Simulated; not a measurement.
**Cu3N: stress in a strained cell**

Aim: deform Cu3N (equal xx and yy strain of +1 %) and compute stress, forces and field gradients with LAPW, PAW and all-electron datasets made for the crystal.

Program: an electronic-structure code. Level of theory: DFT PBEsol, scalar-relativistic. These are calculated values, not measurements.

**1. The system as given**

The structure is cubic, space group Pm-3m (No. 221). Conventional cell: a = 3.814 Å, b = 3.814 Å, c = 3.814 Å, α = 90.00°, β = 90.00°, γ = 90.00°. Cu (site symmetry 4/mmm) is surrounded by 2 N at 1.91 Å. N (site symmetry m-3m) has 6 Cu at 1.91 Å as nearest neighbours.

As a file:

```cif
data_structure
_symmetry_space_group_name_H-M 'Pm-3m'
_symmetry_Int_Tables_number 221
_cell_length_a 3.8140
_cell_length_b 3.8140
_cell_length_c 3.8140
_cell_angle_alpha 90.000
_cell_angle_beta 90.000
_cell_angle_gamma 90.000
_cell_volume 55.48
loop_
_atom_site_label
_atom_site_type_symbol
_atom_site_symmetry_multiplicity
_atom_site_Wyckoff_symbol
_atom_site_fract_x
_atom_site_fract_y
_atom_site_fract_z
_atom_site_occupancy
Cu1 Cu 3 d 0.50000 0.00000 0.00000 1
N1 N 1 a 0.00000 0.00000 0.00000 1
```

The file gives the conventional cell by its symmetry; the runs use the cell typed in the input.

Atoms are numbered in the order of the input: Cu1, Cu2, Cu3, N4.

**2. After the deformation**

Space group Pm-3m before, P4/mmm after.

**3. LAPW, all electrons**

Input file input.yaml:

```yaml
crystal:
  lattice:
    - [3.85214, 0.0, 0.0]
    - [0.0, 3.85214, 0.0]
    - [0.0, 0.0, 3.814]
  atoms:
    - { symbol: Cu, position: [0.5, 0.0, 0.0] }
    - { symbol: Cu, position: [0.0, 0.5, 0.0] }
    - { symbol: Cu, position: [0.0, 0.0, 0.5] }
    - { symbol: "N", position: [0.0, 0.0, 0.0] }
kpoints:
  mp_grid: { grid: [10, 10, 10] }
  band_path:
    path:
      - [0.0, 0.0, 0.0]
      - [0.0, 0.5, 0.0]
      - [0.5, 0.5, 0.0]
      - [0.0, 0.0, 0.0]
      - [0.0, 0.0, 0.5]
      - [0.0, 0.5, 0.5]
      - [0.5, 0.5, 0.5]
      - [0.0, 0.0, 0.5]
      - [0.0, 0.5, 0.0]
    npoints: 5
scf:
  occupations: { method: fermi_dirac, width: 0.08 }
hamiltonian:
  xc: pbesol
  pseudopotentials: { kind: all_electron, lapw: { basis_error: 0.001 } }
output:
  forces: true
  stress: true
  eigenvalues: true
```

Launch:

```console
dft run input.yaml --threads 1 --pin off --max-ram 4096MiB --backend cpu --events-out ev --progress --plain --runs-dir out
```

What it wrote, shortened:

```text
LAPW: plane waves up to 10.777 Å⁻¹, error target 1.0e-3 eV per atom; small_component_spin mean_spin; N in spheres of 0.835 Å, 7 of its electrons in bands, Dirac shells []; Cu in spheres of 1.072 Å, 19 of its electrons in bands, Dirac shells []
[...]
Pseudopotentials: kind: all_electron
Pseudopotential: Cu, LAPW, valence charge 19, Koelling and Harmon's equation, gaussian nucleus
Pseudopotential: N, LAPW, valence charge 7, Koelling and Harmon's equation, gaussian nucleus
Functional definition: PBEsol
[...]
Crystal: 4 atoms, lattice volume = 56.596 Å³
Basis set: ecut = 442.52650531903555 eV, 1213 PW (Γ), exchange–correlation at level 2
Bands: 39, of which v1, the nominal top of the filled ones, is band 32 counted from 1 (31 counted from 0)
Symmetry: 16 space group operations
Space group: P4/mmm (ITA 123), of the structure as read, at distance tolerance 3.8e-5 Å
k-points: 126 of 1000
[...]
SCF iter   1: F=—  HF=-136481.746899 eV  |F-HF|=—  |Δ(HF+E_count)|=         —  Δρ=1.18e-1  dr2=8.61e0  ethr=1.34e-2  ⟨swp⟩=2.0  Hψ=31165  notcnv=0
[...]
the basis was enlarged: its passes take 657.0 KiB over the memory plan, 1 of 1 planned eigensolver slots
[...]
SCF iter  12: F=-136477.122561 eV  HF=-136477.122561 eV  |F-HF|=3.77e-8  |Δ(HF+E_count)|=   3.07e-8  Δρ=4.99e-6  dr2=1.88e-8  ethr=6.90e-10  ⟨swp⟩=3.0  Hψ=14282  notcnv=0
[...]
NSCF: frozen V_eff on 41 k-points
SCF converged after 12 iterations
Free energy (F): -136477.122561 eV
[...]
E sigma→0 (E₀):  -136477.121077 eV
Entropy (-TS):   -0.002968 eV (-0.742 meV/atom)
Fermi energy:    10.742278 eV
[...]
--- Forces (eV/Å), atoms counted from 1 ---
  atom   1  Cu     0.00000000     0.00000000     0.00000000
  atom   2  Cu    -0.00000000     0.00000000     0.00000000
  atom   3  Cu     0.00000000     0.00000000     0.00000000
  atom   4  N      0.00000000     0.00000000     0.00000000
[...]
--- Stress (GPa, compression-positive) ---
       -7.473308       0.000000       0.000000
        0.000000      -7.473308       0.000000
        0.000000       0.000000      -5.780664
  P = ⅓ Tr σ = -6.9091 GPa (-69.091 kbar)
--- Band table (eV; the first three rows and the last of 126) ---
[...]
```

Run time: 2.5 min. Hardware: 1 thread of Arm Neoverse V2, shared host; peak memory 1.1 GiB.

This run gives: pressure -6.91 GPa; gap 0.20 eV, indirect from A to M.

**4. Frozen-core PAW**

Input file input.yaml:

```yaml
crystal:
  lattice:
    - [3.85214, 0.0, 0.0]
    - [0.0, 3.85214, 0.0]
    - [0.0, 0.0, 3.814]
  atoms:
    - { symbol: Cu, position: [0.5, 0.0, 0.0] }
    - { symbol: Cu, position: [0.0, 0.5, 0.0] }
    - { symbol: Cu, position: [0.0, 0.0, 0.5] }
    - { symbol: "N", position: [0.0, 0.0, 0.0] }
kpoints:
  mp_grid: { grid: [10, 10, 10] }
scf:
  occupations: { method: fermi_dirac, width: 0.08 }
hamiltonian:
  xc: pbesol
  pseudopotentials: { kind: paw }
output:
  forces: true
  stress: true
  eigenvalues: true
  efg: { contact_densities: true }
```

Launch:

```console
dft run input.yaml --threads 1 --pin off --max-ram 4096MiB --backend cpu --events-out ev --progress --plain --runs-dir out
```

What it wrote, shortened:

```text
[...]
Pseudopotentials: kind: paw
Pseudopotential: Cu, paw, valence charge 19, recommended cutoff 420 eV (normal)
Pseudopotential: N, paw, valence charge 5, recommended cutoff 420 eV (normal)
[... 1 set-up line as earlier in the session ...]
[...]
Crystal: 4 atoms, lattice volume = 56.596 Å³
Basis set: ecut = 420 eV, 1117 PW (Γ), exchange–correlation on 54×54×54 points (8 copies of the dense FFT grid, shifted against one another)
Bands: 38, of which v1, the nominal top of the filled ones, is band 31 counted from 1 (30 counted from 0)
[... 2 set-up lines as earlier in the session ...]
k-points: 126 of 1000
[...]
SCF iter   1: F=—  HF=-20143.619087 eV  |F-HF|=—  |Δ(HF+E_count)|=         —  Δρ=1.51e-2  dr2=8.83e-2  ethr=1.77e-3  ⟨swp⟩=5.8  Hψ=16766  notcnv=0  defer=52
[...]
--- Stress (GPa, compression-positive) ---
       -7.444053       0.000000       0.000000
        0.000000      -7.444053       0.000000
        0.000000       0.000000      -5.748473
  P = ⅓ Tr σ = -6.8789 GPa (-68.789 kbar)
--- PAW observables at the nuclei: V_zz in 10²¹ V/m², potentials from the cell's mean, atoms counted from 1 ---
  atom   1  Cu V_zz =    -3.694507   η = 0.0613   by run symmetry: allowed
            electrostatic potential = -3755.654319 V   contact ρ = 147249.999992 e/Å³
  atom   2  Cu V_zz =    -3.694507   η = 0.0613   by run symmetry: allowed
            electrostatic potential = -3755.654319 V   contact ρ = 147249.999992 e/Å³
  atom   3  Cu V_zz =    -4.108123   η = 0.0000   by run symmetry: allowed
            electrostatic potential = -3755.627020 V   contact ρ = 147251.106762 e/Å³
  atom   4  N  V_zz =    -0.215461   η = 0.0000   by run symmetry: allowed
            electrostatic potential = -514.004270 V   contact ρ = 1402.581177 e/Å³
--- Band table (eV; the first three rows and the last of 126) ---
[...]
```

It took 15 s on 1 thread of Arm Neoverse V2, shared host; peak memory 0.48 GiB.

This run gives: pressure -6.88 GPa; Vzz Cu1 -3.69 (η = 0.06), Cu3 -4.11 (η = 0.00), N4 -0.22 (η = 0.00) (10²¹ V/m²).

**5. Datasets made for this crystal**

input.yaml: that of step 4 with these lines changed.

```diff
@@ -16,3 +16,3 @@
   xc: pbesol
-  pseudopotentials: { kind: paw }
+  pseudopotentials: { kind: all_electron, datasets: crystal }
 output:
```

Launch:

```console
dft run input.yaml --threads 1 --pin off --max-ram 4096MiB --backend cpu --events-out ev --progress --plain --runs-dir out
```

What it wrote:

```text
hamiltonian.pseudopotentials.datasets: crystal makes datasets for this crystal and solves the spheres of its atoms anew in each pass: cutoff 460.0 eV, the density's 1840.0 eV; for an error of 0.50 meV an atom under PBE, 2.0 meV for the cell; an energy difference from a run of another recipe may be off by several times the error for the cell, under r2SCAN by more, where some 0.1 meV an atom stays at smaller errors; N in spheres of 0.863 Å, 5 of its electrons in bands; Cu in spheres of 1.037 Å, 11 of its electrons in bands, 8 on its site; only band paths and densities of states list, in semicore columns, the levels of the semicore shells that are solved separately: 3s of Cu, 3p of Cu
Engine: dft
[... 1 set-up line as earlier in the session ...]
Pseudopotential: Cu, paw, valence charge 19, recommended cutoff 460 eV (normal), Koelling and Harmon's equation, gaussian nucleus
Pseudopotential: N, paw, valence charge 5, recommended cutoff 460 eV (normal), Koelling and Harmon's equation, gaussian nucleus
[... 1 set-up line as earlier in the session ...]
  exchange = pbesol_x
  correlation = pbesol_c
Crystal: 4 atoms, lattice volume = 56.596 Å³
Basis set: ecut = 460 eV, 1285 PW (Γ), exchange–correlation on 54×54×54 points (8 copies of the dense FFT grid, shifted against one another)
Bands: 23, of which v1, the nominal top of the filled ones, is band 19 counted from 1 (18 counted from 0)
[... 2 set-up lines as earlier in the session ...]
k-points: 126 of 1000
Non-local potential: Cu, projectors of the file, l = 0: 1, l = 1: 1, l = 2: 2
Non-local potential: N, projectors of the file, l = 0: 1, l = 1: 1
PAW form: soft (Blöchl's): semilocal exchange-correlation on the pseudo side does not see the compensation charge
PAW one-centre angular grid: Cu, 590 points (default); XC on its mesh's 1831 points in the sphere
PAW one-centre angular grid: N, 110 points (default); XC on its mesh's 1907 points in the sphere
Initial density: superposition of atomic densities (neutral atoms: chi_scale 0, normalization atom)
Initial wavefunctions: pseudopotential atomic-orbital guess
Functional: x = pbesol(κ = 0.804, μ = 0.12345679012345678), c = pbesol(β = 0.046)
iter 1 solved again at ethr=6.10e-2 eV; its pass at ethr=1.00e-1 eV (dr2=2.32e1 eV) is discarded
SCF iter   1: F=—  HF=-136481.708470 eV  |F-HF|=—  |Δ(HF+E_count)|=         —  Δρ=2.21e-1  dr2=2.37e1  ethr=6.10e-2  ⟨swp⟩=2.0  Hψ=14399  notcnv=0
preconditioner: auto → Kerker (q_TF=auto, 2.553 Å⁻¹)  [metal: Δε(μ)=0.149 eV  Ē_g=6.816 eV  σ=0.080 eV  W_gap=0.43  n_scr=18 (ndim 8)  ℏωp=30.4 eV  f_vac=0.044  D(μ)=0.44/eV (n_scr^D=0)]
SCF iter   2: F=—  HF=-136479.231459 eV  |F-HF|=—  |Δ(HF+E_count)|=    2.48e0  Δρ=1.13e-1  dr2=4.05e0  ethr=6.10e-2  ⟨swp⟩=3.1  Hψ=7943  notcnv=0  defer=2
preconditioner: auto → Resta (q_TF=auto, 2.553 Å⁻¹)  ε∞=14.7  [insulator: Δε(μ)=1.047 eV  Ē_g=8.233 eV  σ=0.080 eV  W_gap=1.00  n_scr=18 (ndim 8)  ℏωp=30.4 eV  f_vac=0.049  D(μ)=0.00/eV (n_scr^D=0)  ε∞_Penn≈14.7]
SCF iter   3: F=—  HF=-136477.285513 eV  |F-HF|=—  |Δ(HF+E_count)|=    1.95e0  Δρ=3.07e-2  dr2=5.10e-1  ethr=1.07e-2  ⟨swp⟩=3.0  Hψ=7719  notcnv=0  defer=1
SCF iter   4: F=—  HF=-136477.133067 eV  |F-HF|=—  |Δ(HF+E_count)|=   1.52e-1  Δρ=1.24e-2  dr2=6.19e-2  ethr=1.34e-3  ⟨swp⟩=2.8  Hψ=5947  notcnv=0  defer=5
SCF iter   5: F=—  HF=-136477.124891 eV  |F-HF|=—  |Δ(HF+E_count)|=   8.18e-3  Δρ=8.06e-3  dr2=2.58e-2  ethr=1.63e-4  ⟨swp⟩=3.2  Hψ=7148  notcnv=0  defer=10
SCF iter   6: F=—  HF=-136477.121595 eV  |F-HF|=—  |Δ(HF+E_count)|=   3.30e-3  Δρ=3.10e-3  dr2=4.59e-3  ethr=6.80e-5  ⟨swp⟩=3.0  Hψ=5840  notcnv=0  defer=7
SCF iter   7: F=—  HF=-136477.124050 eV  |F-HF|=—  |Δ(HF+E_count)|=   2.45e-3  Δρ=1.68e-3  dr2=1.47e-3  ethr=1.21e-5  ⟨swp⟩=3.1  Hψ=6670  notcnv=0  defer=3
iter 8 solved again at ethr=3.36e-7 eV; its pass at ethr=3.86e-6 eV (dr2=1.28e-4 eV) is discarded
SCF iter   8: F=—  HF=-136477.123846 eV  |F-HF|=—  |Δ(HF+E_count)|=   2.04e-4  Δρ=5.79e-4  dr2=1.24e-4  ethr=3.36e-7  ⟨swp⟩=2.3  Hψ=11474  notcnv=0
SCF iter   9: F=—  HF=-136477.123848 eV  |F-HF|=—  |Δ(HF+E_count)|=   2.68e-6  Δρ=2.06e-4  dr2=3.50e-5  ethr=3.27e-7  ⟨swp⟩=3.0  Hψ=5654  notcnv=0
SCF iter  10: F=—  HF=-136477.123801 eV  |F-HF|=—  |Δ(HF+E_count)|=   4.71e-5  Δρ=1.51e-4  dr2=1.47e-5  ethr=9.21e-8  ⟨swp⟩=2.0  Hψ=5319  notcnv=0  defer=1
SCF iter  11: F=—  HF=-136477.123800 eV  |F-HF|=—  |Δ(HF+E_count)|=   1.19e-6  Δρ=3.77e-5  dr2=7.56e-7  ethr=3.88e-8  ⟨swp⟩=2.6  Hψ=5460  notcnv=0  defer=1
SCF iter  12: F=-136477.123800 eV  HF=-136477.123800 eV  |F-HF|=6.78e-9  |Δ(HF+E_count)|=   3.59e-7  Δρ=7.92e-6  dr2=4.23e-8  ethr=1.99e-9  ⟨swp⟩=3.1  Hψ=6937  notcnv=0  defer=1
SCF 1 converged in 12 iterations: F = -136477.123801 eV  dr2 = 4.23e-8
  Residual-converged pass: ⟨swp⟩=4.0  Hψ=8156  notcnv=0  max |occ|·‖R‖ = 6.6e-6 eV (tolerance 6.7e-6 eV)  dr2=4.30e-8  dr2_onsite=1.20e-8  max |Δocc| = 8.3e-10
SCF converged after 12 iterations
Free energy (F): -136477.123801 eV
Harris-Foulkes:  -136477.123801 eV  (|F-HF|=6.78e-9)
Internal energy: -136477.120831 eV  (E = F + TS)
E sigma→0 (E₀):  -136477.122316 eV
Entropy (-TS):   -0.002970 eV (-0.742 meV/atom)
Past the cutoff: the bands carry plane waves up to 1.75 times it, of which those up to 1.5 times it add -0.000360 eV an atom, each by itself; the spheres take 0.000393 eV an atom off the energy for waves past 1.75 times it
By the cutoff:   a pressure is off by up to 0.010 GPa (1.2 times the spheres' own share and the shells' term, over an atom's volume, and 0.004 GPa: a bound that held against runs at twice the plane waves)
Past the cutoffs: a stress includes 0.0019 GPa for waves and charges beyond them, in addition to the slope of what the spheres take
In the spheres:  the bands' charges fall short by 1.5e-6 e at most (sound up to 1e-3), those of shells solved beside the bands by 1.5e-7 e (sound up to 5e-4)
Fermi energy:    10.742325 eV
--- Per-component energies (eV) ---
  The terms above E_closure are by the made datasets' own strengths, without shells solved beside the bands.
--- Forces (eV/Å), atoms counted from 1 ---
  atom   1  Cu     0.00000000     0.00000000     0.00000000
  atom   2  Cu     0.00000000     0.00000000     0.00000000
  atom   3  Cu    -0.00000000     0.00000000     0.00000000
  atom   4  N      0.00000000     0.00000000     0.00000000
  max |Σ_I F_I| component: 2.66e-29 eV/Å
--- Stress (GPa, compression-positive) ---
       -7.476948       0.000000       0.000000
        0.000000      -7.476948       0.000000
        0.000000       0.000000      -5.783923
  P = ⅓ Tr σ = -6.9126 GPa (-69.126 kbar)
  It holds what live shells' own plane waves past their cutoff add
--- PAW observables at the nuclei: V_zz in 10²¹ V/m², potentials from the cell's mean, atoms counted from 1 ---
  atom   1  Cu V_zz =    -3.627828   η = 0.0614   by run symmetry: allowed
            electrostatic potential = -3754.156595 V   contact ρ = 147320.358175 e/Å³
  atom   2  Cu V_zz =    -3.627828   η = 0.0614   by run symmetry: allowed
            electrostatic potential = -3754.156595 V   contact ρ = 147320.358175 e/Å³
  atom   3  Cu V_zz =    -4.057973   η = 0.0000   by run symmetry: allowed
            electrostatic potential = -3754.127258 V   contact ρ = 147321.463238 e/Å³
  atom   4  N  V_zz =    -0.197903   η = 0.0000   by run symmetry: allowed
            electrostatic potential = -513.273034 V   contact ρ = 1402.839085 e/Å³
--- Band table (eV; the first three rows and the last of 126) ---
  k-point 0: bands = ["-6.0753", "5.4347", "5.8544", "5.8544", "5.8772", "6.8218", "6.8218", "6.8501", "7.2118", "7.2536", "8.0965", "8.1128", "8.3049", "8.3306", "8.3306", "8.8417", "8.8417", "8.8434", "8.8723", "11.5313", "15.6457", "15.8104", "17.0533"]
  k-point 1: bands = ["-6.0373", "5.2797", "5.7253", "5.7417", "5.7417", "6.8612", "6.9341", "6.9341", "7.2538", "7.2597", "8.1139", "8.2589", "8.2934", "8.3315", "8.3315", "8.8434", "8.8487", "8.8695", "8.8695", "11.6475", "15.3157", "15.7058", "17.1019"]
  k-point 2: bands = ["-5.9344", "4.5865", "5.5223", "5.5223", "5.8646", "6.8912", "7.1439", "7.1439", "7.2623", "7.3718", "8.1166", "8.2626", "8.3338", "8.3338", "8.4420", "8.7796", "8.8436", "8.9543", "8.9543", "11.9017", "14.5969", "15.8915", "17.2350"]
  k-point 125: bands = ["-4.7973", "2.9012", "2.9542", "2.9542", "7.0879", "7.6285", "7.6846", "7.6982", "7.6982", "7.7216", "7.7216", "8.5031", "8.5132", "8.7952", "8.7952", "8.8016", "10.5966", "10.5988", "10.5988", "11.3836", "11.3836", "11.4310", "16.6516"]
  guard bands above this table: 0 of the run's 23 bands, where the rule asks 3: the bands that hold charge and the lowest empty level above them stay in the table. A level can be missing at the table's top as with no guard band: raise scf.n_extra_bands
```

It took 49 s on 1 thread of Arm Neoverse V2, shared host; peak memory 1.1 GiB.

Read from it: pressure -6.91 GPa; Vzz Cu1 -3.63 (η = 0.06), Cu3 -4.06 (η = 0.00), N4 -0.20 (η = 0.00) (10²¹ V/m²).

**6. Side by side**

Stress (GPa, compression positive):

```tsv
method	xx	yy	zz	yz	xz	xy
LAPW	-7.47	-7.47	-5.78	0.00	0.00	0.00
PAW	-7.44	-7.44	-5.75	0.00	0.00	0.00
crystal datasets	-7.48	-7.48	-5.78	0.00	0.00	0.00
```

| method | pressure (GPa) | gap on the k mesh (eV) | Vzz Cu1 (10²¹ V/m²) | Vzz Cu3 (10²¹ V/m²) | Vzz N4 (10²¹ V/m²) | SCF cycles, all passes |
| --- | --- | --- | --- | --- | --- | --- |
| LAPW | -6.91 | 0.20 | – | – | – | 12 |
| PAW | -6.88 | – | -3.69 | -4.11 | -0.22 | 9 |
| crystal datasets | -6.91 | – | -3.63 | -4.06 | -0.20 | 12 |

**7. Outcome**

```
                                 quantity                                              value
                                 pressure  LAPW -6.91, PAW -6.88, crystal datasets -6.91 GPa
largest shear or deviatoric stress (LAPW)                                           1.13 GPa
```

The largest part of the stress beyond the pressure is 1.13 GPa in size, in the zz component; the atoms are carried along and not relaxed. No run of the undeformed cell stands beside it, so the pressure holds what the given cell had before the change. PAW: stress within 0.03 GPa of LAPW. Crystal datasets: stress within 0.01 GPa of LAPW.
